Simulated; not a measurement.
# TiCd: energies, forces and stress near the listed structure, part 2 of 2

A set of self-consistent runs on TiCd under further strains and shifts, distortions that keep the symmetry, other functionals, to map its energy surface near the listed cell.

DFT PBEsol, scalar-relativistic, plane waves, PAW. Earlier steps stand in the parts before.

## 3. A change within the space group

The change: strain xx, yy, zz, yz, xz, xy = -0.4, -0.4, -9.4, +0.0, +0.0, +0.0 %; atoms moved by 0.25 Å root mean square, at most 0.34 Å.

The input, input.yaml:

```yaml
crystal:
  lattice:
    - [2.89174512, 0.0, 0.0]
    - [0.0, 2.89174512, 0.0]
    - [0.0, 0.0, 8.11035412]
  atoms:
    - { symbol: Ti, position: [0.0, 0.5, 0.5702104173] }
    - { symbol: Ti, position: [0.5, 0.0, 0.4297895827] }
    - { symbol: Cd, position: [0.0, 0.5, 0.1185521129] }
    - { symbol: Cd, position: [0.5, 0.0, 0.8814478871] }
basis:
  ecutwfc: 420
kpoints:
  mp_grid: { grid: [14, 14, 6] }
hamiltonian:
  xc: pbesol
scf:
  occupations: { method: gaussian, width: 0.1 }
output:
  forces: true
  stress: true
  eigenvalues: true
  populations: true
```

Started as:

```bash
dft run input.yaml --threads 1 --pin off --max-ram 1331MiB --backend cpu --events-out ev --progress --plain --runs-dir out
```

Standard output:

```text
Warning: RAYON_NUM_THREADS=1 ignored (pool sized by the plan → 1); use --threads N
Engine: dft, x86_64-unknown-linux-gnu
Pseudopotentials: kind: paw
Pseudopotential: Ti, paw, valence charge 12, recommended cutoff 420 eV (normal), Ti.paw
Pseudopotential: Cd, paw, valence charge 20, recommended cutoff 420 eV (normal), Cd.paw
Functional definition: PBEsol
  exchange = pbesol_x
  correlation = pbesol_c
Crystal: 4 atoms, lattice volume = 67.820 Å³
Basis set: ecut = 420 eV, 1343 PW (Γ), exchange–correlation on 40×40×120 points (8 copies of the dense FFT grid, shifted against one another)
Bands: 39, of which v1, the nominal top of the filled ones, is band 32 counted from 1 (31 counted from 0)
Symmetry: 16 space group operations
Space group: P4/nmm (ITA 129), of the structure as read, at distance tolerance 4.1e-5 Å
k-points: 144 of 1176
Non-local potential: Ti, projectors of the file, l = 0: 3, l = 1: 2, l = 2: 3, l = 3: 1
Non-local potential: Cd, projectors of the file, l = 0: 3, l = 1: 2, l = 2: 2, l = 3: 1
PAW form: soft (Blöchl's): semilocal exchange-correlation on the pseudo side does not see the compensation charge
PAW frozen core: Ti, regenerated for the run's functional, and the local potential with it (the file was generated under x = pbe(κ = 0.804, μ = 0.2195149727645171), c = pbe(β = 0.06672455060314922))
PAW frozen core: Cd, regenerated for the run's functional, and the local potential with it (the file was generated under x = pbe(κ = 0.804, μ = 0.2195149727645171), c = pbe(β = 0.06672455060314922))
PAW one-centre angular grid: Ti, 590 points (default); XC on 64 Gauss nodes
PAW one-centre angular grid: Cd, 590 points (default); XC on 64 Gauss nodes
Initial density: superposition of atomic densities (neutral atoms: chi_scale 0, normalization atom), corrected by the library's trained network
Initial wavefunctions: pseudopotential atomic-orbital guess
Functional: x = pbesol(κ = 0.804, μ = 0.12345679012345678), c = pbesol(β = 0.046)
SCF iter   1: F=—  HF=-21313.672427 eV  |F-HF|=—  |Δ(HF+E_count)|=         —  Δρ=1.37e-2  dr2=1.77e-1  ethr=1.77e-3  ⟨swp⟩=5.1  Hψ=17756  notcnv=0
preconditioner: auto → Kerker (q_TF=auto, 2.702 Å⁻¹)  [metal: Δε(μ)=0.004 eV  Ē_g=8.969 eV  σ=0.100 eV  W_gap=0.02  n_scr=26 (ndim 8)  ℏωp=25.5 eV  f_vac=0.000  D(μ)=5.50/eV (n_scr^D=64)]
SCF iter   2: F=—  HF=-21313.652868 eV  |F-HF|=—  |Δ(HF+E_count)|=   1.96e-2  Δρ=7.01e-3  dr2=4.95e-2  ethr=2.77e-4  ⟨swp⟩=2.0  Hψ=7409  notcnv=0  defer=210
SCF iter   3: F=—  HF=-21313.646300 eV  |F-HF|=—  |Δ(HF+E_count)|=   6.57e-3  Δρ=8.40e-4  dr2=4.84e-4  ethr=7.73e-5  ⟨swp⟩=2.0  Hψ=6730  notcnv=0  defer=210
SCF iter   4: F=—  HF=-21313.646316 eV  |F-HF|=—  |Δ(HF+E_count)|=   1.60e-5  Δρ=4.00e-4  dr2=1.50e-4  ethr=7.56e-7  ⟨swp⟩=2.5  Hψ=8208  notcnv=0  defer=210
SCF iter   5: F=—  HF=-21313.646301 eV  |F-HF|=—  |Δ(HF+E_count)|=   1.48e-5  Δρ=2.04e-4  dr2=4.28e-5  ethr=2.34e-7  ⟨swp⟩=1.8  Hψ=7262  notcnv=0  defer=210
SCF iter   6: F=—  HF=-21313.646274 eV  |F-HF|=—  |Δ(HF+E_count)|=   2.63e-5  Δρ=4.99e-5  dr2=2.45e-6  ethr=6.69e-8  ⟨swp⟩=2.4  Hψ=7249  notcnv=0  defer=223
SCF iter   7: F=—  HF=-21313.646274 eV  |F-HF|=—  |Δ(HF+E_count)|=   5.52e-7  Δρ=8.46e-6  dr2=1.17e-7  ethr=3.83e-9  ⟨swp⟩=2.2  Hψ=7641  notcnv=0  defer=223
SCF iter   8: F=-21313.646274 eV  HF=-21313.646274 eV  |F-HF|=7.93e-9  |Δ(HF+E_count)|=   1.84e-8  Δρ=2.78e-6  dr2=9.52e-9  ethr=1.56e-10  ⟨swp⟩=8.3  Hψ=18087  notcnv=0
SCF 1 converged in 8 iterations: F = -21313.646274 eV  dr2 = 9.52e-9
SCF converged after 8 iterations
Free energy (F): -21313.646274 eV
Harris-Foulkes:  -21313.646274 eV  (|F-HF|=7.93e-9)
Internal energy: -21313.618969 eV  (E = F + TS)
E sigma→0 (E₀):  -21313.632621 eV
Entropy (-TS):   -0.027305 eV (-6.826 meV/atom)
Fermi energy:    16.269517 eV
--- Per-component energies (eV) ---
  E_band       = -961.029084
  E_kinetic    = 1573.081981
  E_local      = -7667.228096  (includes V_loc(G=0)·N_el)
  E_nonlocal   = 93.377196
  E_hartree    = 3577.274217
  E_xc         = -551.187682
  E_vxc        = -694.341924  (∫ρ·V_xc dr)
  E_paw        = -10072.926361  (= ΣΔE_a)
  E_vpaw       = -1420.466396  (= ΣTr[D̂ρ^β])
  E_aug_tail   = 0.000222  (compensation charges beyond the density's cutoff)
  E_ewald      = -8266.973134
  E_core_change = 0.962688  (= ΣΔE_core)
  E_smearing   = -0.027305  (= −TS)
  E_closure    = 0.000000  (closes the sum)
  Σ components = -21313.646274   (vs F -21313.646274, Δ=0.00e0)
--- Forces (eV/Å), atoms counted from 1 ---
  atom   1  Ti     0.00000000     0.00000000     4.95650975
  atom   2  Ti     0.00000000     0.00000000    -4.95650975
  atom   3  Cd     0.00000000     0.00000000     1.89058630
  atom   4  Cd     0.00000000     0.00000000    -1.89058630
  max |Σ_I F_I| component: 8.88e-16 eV/Å
--- Stress (GPa, compression-positive) ---
       24.469328       0.000000       0.000000
        0.000000      24.469328       0.000000
        0.000000       0.000000      10.574819
  P = ⅓ Tr σ = 19.8378 GPa (198.378 kbar)
--- Band table (eV; the first three rows and the last of 144) ---
  k-point 0: bands = ["-86.7821", "-86.7715", "-47.8674", "-47.8548", "-47.8548", "-47.8234", "-47.8234", "-47.8016", "-39.9354", "-39.0880", "-16.4063", "-16.4063", "-16.2986", "-15.7636", "-15.0994", "-15.0994", "5.8339", "6.0585", "6.5696", "6.6648", "7.0416", "7.0416", "7.5367", "7.5970", "7.9941", "7.9941", "8.0193", "11.0254", "11.7954", "13.1313", "14.6218", "16.4552", "17.3130", "17.9591", "17.9591", "18.8327", "19.3640", "19.3640", "21.6975"]
  k-point 1: bands = ["-86.7821", "-86.7715", "-47.8674", "-47.8548", "-47.8548", "-47.8234", "-47.8234", "-47.8016", "-39.9354", "-39.0880", "-16.4063", "-16.4063", "-16.2986", "-15.7636", "-15.0994", "-15.0994", "5.8340", "6.0592", "6.5695", "6.6709", "7.0415", "7.0415", "7.5543", "7.5970", "7.9942", "7.9942", "8.0193", "10.6447", "12.3022", "13.1316", "14.6068", "16.2874", "17.3130", "17.9615", "17.9615", "18.8323", "19.3558", "19.3558", "21.0400"]
  k-point 2: bands = ["-86.7821", "-86.7715", "-47.8674", "-47.8548", "-47.8548", "-47.8234", "-47.8234", "-47.8016", "-39.9354", "-39.0880", "-16.4063", "-16.4063", "-16.2986", "-15.7636", "-15.0994", "-15.0994", "5.8342", "6.0605", "6.5693", "6.6829", "7.0413", "7.0413", "7.5933", "7.5970", "7.9946", "7.9946", "8.0192", "10.2258", "13.0623", "13.1320", "14.5408", "15.8869", "17.3130", "17.9665", "17.9665", "18.8315", "19.3393", "19.3393", "20.4578"]
  k-point 143: bands = ["-86.7702", "-86.7702", "-47.9099", "-47.9099", "-47.8653", "-47.8653", "-47.8258", "-47.8258", "-39.4157", "-39.4157", "-17.0686", "-17.0686", "-15.9659", "-15.9659", "-15.1665", "-15.1665", "6.0646", "6.0646", "6.0842", "6.0842", "7.6582", "7.6582", "7.8318", "7.8318", "8.2819", "8.2819", "14.5859", "14.5859", "15.7431", "15.7431", "16.1229", "16.1229", "18.5679", "18.5679", "19.0770", "19.0770", "19.5869", "19.5869", "19.8710"]
--- Löwdin populations: 4 sites ---
  site symbol       q [e]
     0     Ti     12.0997
     1     Ti     12.0997
     2     Cd     19.3160
     3     Cd     19.3160
  spilling = 0.018262 (of n_electrons = 64.000000)
```

Wall time 45 s (1 thread of an x86-64 CPU, shared host); peak memory 0.54 GiB.

Per atom:

```
atom  Löwdin electrons
 Ti1             12.10
 Ti2             12.10
 Cd3             19.32
 Cd4             19.32
```

The Löwdin counts miss 1.17 of the 64 electrons, which the atomic orbitals do not span, so they are no charges.

## 4. A distortion that keeps the symmetry

What differs from the listed cell: strain xx, yy, zz, yz, xz, xy = -4.0, -4.0, +2.0, +0.0, +0.0, +0.0 %; atoms moved by 0.10 Å root mean square, at most 0.10 Å.

The input, input.yaml:

```yaml
crystal:
  lattice:
    - [2.78833368, 0.0, 0.0]
    - [0.0, 2.78833368, 0.0]
    - [0.0, 0.0, 9.13460218]
  atoms:
    - { symbol: Ti, position: [0.0, 0.5, 0.5971148093] }
    - { symbol: Ti, position: [0.5, 0.0, 0.4028851907] }
    - { symbol: Cd, position: [0.0, 0.5, 0.1185558009] }
    - { symbol: Cd, position: [0.5, 0.0, 0.8814441991] }
basis:
  ecutwfc: 420
kpoints:
  mp_grid: { grid: [14, 14, 6] }
hamiltonian:
  xc: pbesol
scf:
  occupations: { method: gaussian, width: 0.1 }
output:
  forces: true
  stress: true
  eigenvalues: true
  populations: true
```

Started as:

```bash
dft run input.yaml --threads 1 --pin off --max-ram 1331MiB --backend cpu --events-out ev --progress --plain --runs-dir out
```

Standard output, cut to the lines that bear on the results:

```text
Warning: RAYON_NUM_THREADS=1 ignored (pool sized by the plan → 1); use --threads N
[...]
[... 4 set-up lines as earlier in the session ...]
[...]
Crystal: 4 atoms, lattice volume = 71.020 Å³
Basis set: ecut = 420 eV, 1419 PW (Γ), exchange–correlation on 40×40×128 points (8 copies of the dense FFT grid, shifted against one another)
Bands: 39, of which v1, the nominal top of the filled ones, is band 32 counted from 1 (31 counted from 0)
[... 2 set-up lines as earlier in the session ...]
k-points: 144 of 1176
[...]
SCF iter   1: F=—  HF=-21315.862327 eV  |F-HF|=—  |Δ(HF+E_count)|=         —  Δρ=8.61e-3  dr2=4.65e-2  ethr=1.77e-3  ⟨swp⟩=4.7  Hψ=17543  notcnv=0
[...]
SCF converged after 7 iterations
Free energy (F): -21315.850953 eV
[...]
E sigma→0 (E₀):  -21315.846423 eV
Entropy (-TS):   -0.009061 eV (-2.265 meV/atom)
Fermi energy:    15.693106 eV
[...]
--- Forces (eV/Å), atoms counted from 1 ---
  atom   1  Ti     0.00000000     0.00000000     1.93196795
  atom   2  Ti    -0.00000000     0.00000000    -1.93196795
  atom   3  Cd    -0.00000000     0.00000000     1.24806116
  atom   4  Cd     0.00000000     0.00000000    -1.24806116
[...]
--- Stress (GPa, compression-positive) ---
        8.180241      -0.000000      -0.000000
       -0.000000       8.180241      -0.000000
       -0.000000      -0.000000       4.240686
  P = ⅓ Tr σ = 6.8671 GPa (68.671 kbar)
--- Band table (eV; the first three rows and the last of 144) ---
[...]
--- Löwdin populations: 4 sites ---
  site symbol       q [e]
     0     Ti     12.0028
     1     Ti     12.0028
     2     Cd     19.3281
     3     Cd     19.3281
  spilling = 0.020909 (of n_electrons = 64.000000)
```

Wall time 45 s (1 thread of an x86-64 CPU, shared host); peak memory 0.55 GiB.

Per atom:

| atom | Löwdin electrons |
| --- | --- |
| Ti1 | 12.00 |
| Ti2 | 12.00 |
| Cd3 | 19.33 |
| Cd4 | 19.33 |

The Löwdin counts miss 1.34 of the 64 electrons, which the atomic orbitals do not span, so they are no charges.

## 5. Summary of results

The summary covers parts 1 to 2.

| step | case | energy (meV/atom) | pressure (GPa) | largest force (eV/Å) | gap on the mesh (eV) |
| --- | --- | --- | --- | --- | --- |
| 2 | functional and cell changed: r2SCAN | n/a | -7.0 | 0.34 | 0.00 |
| 3 | a change within the space group | +0.0 | 19.8 | 4.96 | 0.00 |
| 4 | a distortion that keeps the symmetry | -553.5 | 6.9 | 1.93 | 0.00 |

Energies are counted from step 3, with the smearing taken to zero. Other atoms or functionals have another zero of energy (n/a). A gap of 0.00 means none on the mesh at this level.

**Reading.** Among the distorted cells of the listed formula and level the largest force, 4.96 eV/Å, comes in step 3, shared by 2 atoms. The distorted cells of the listed formula and level show no gap on the mesh.
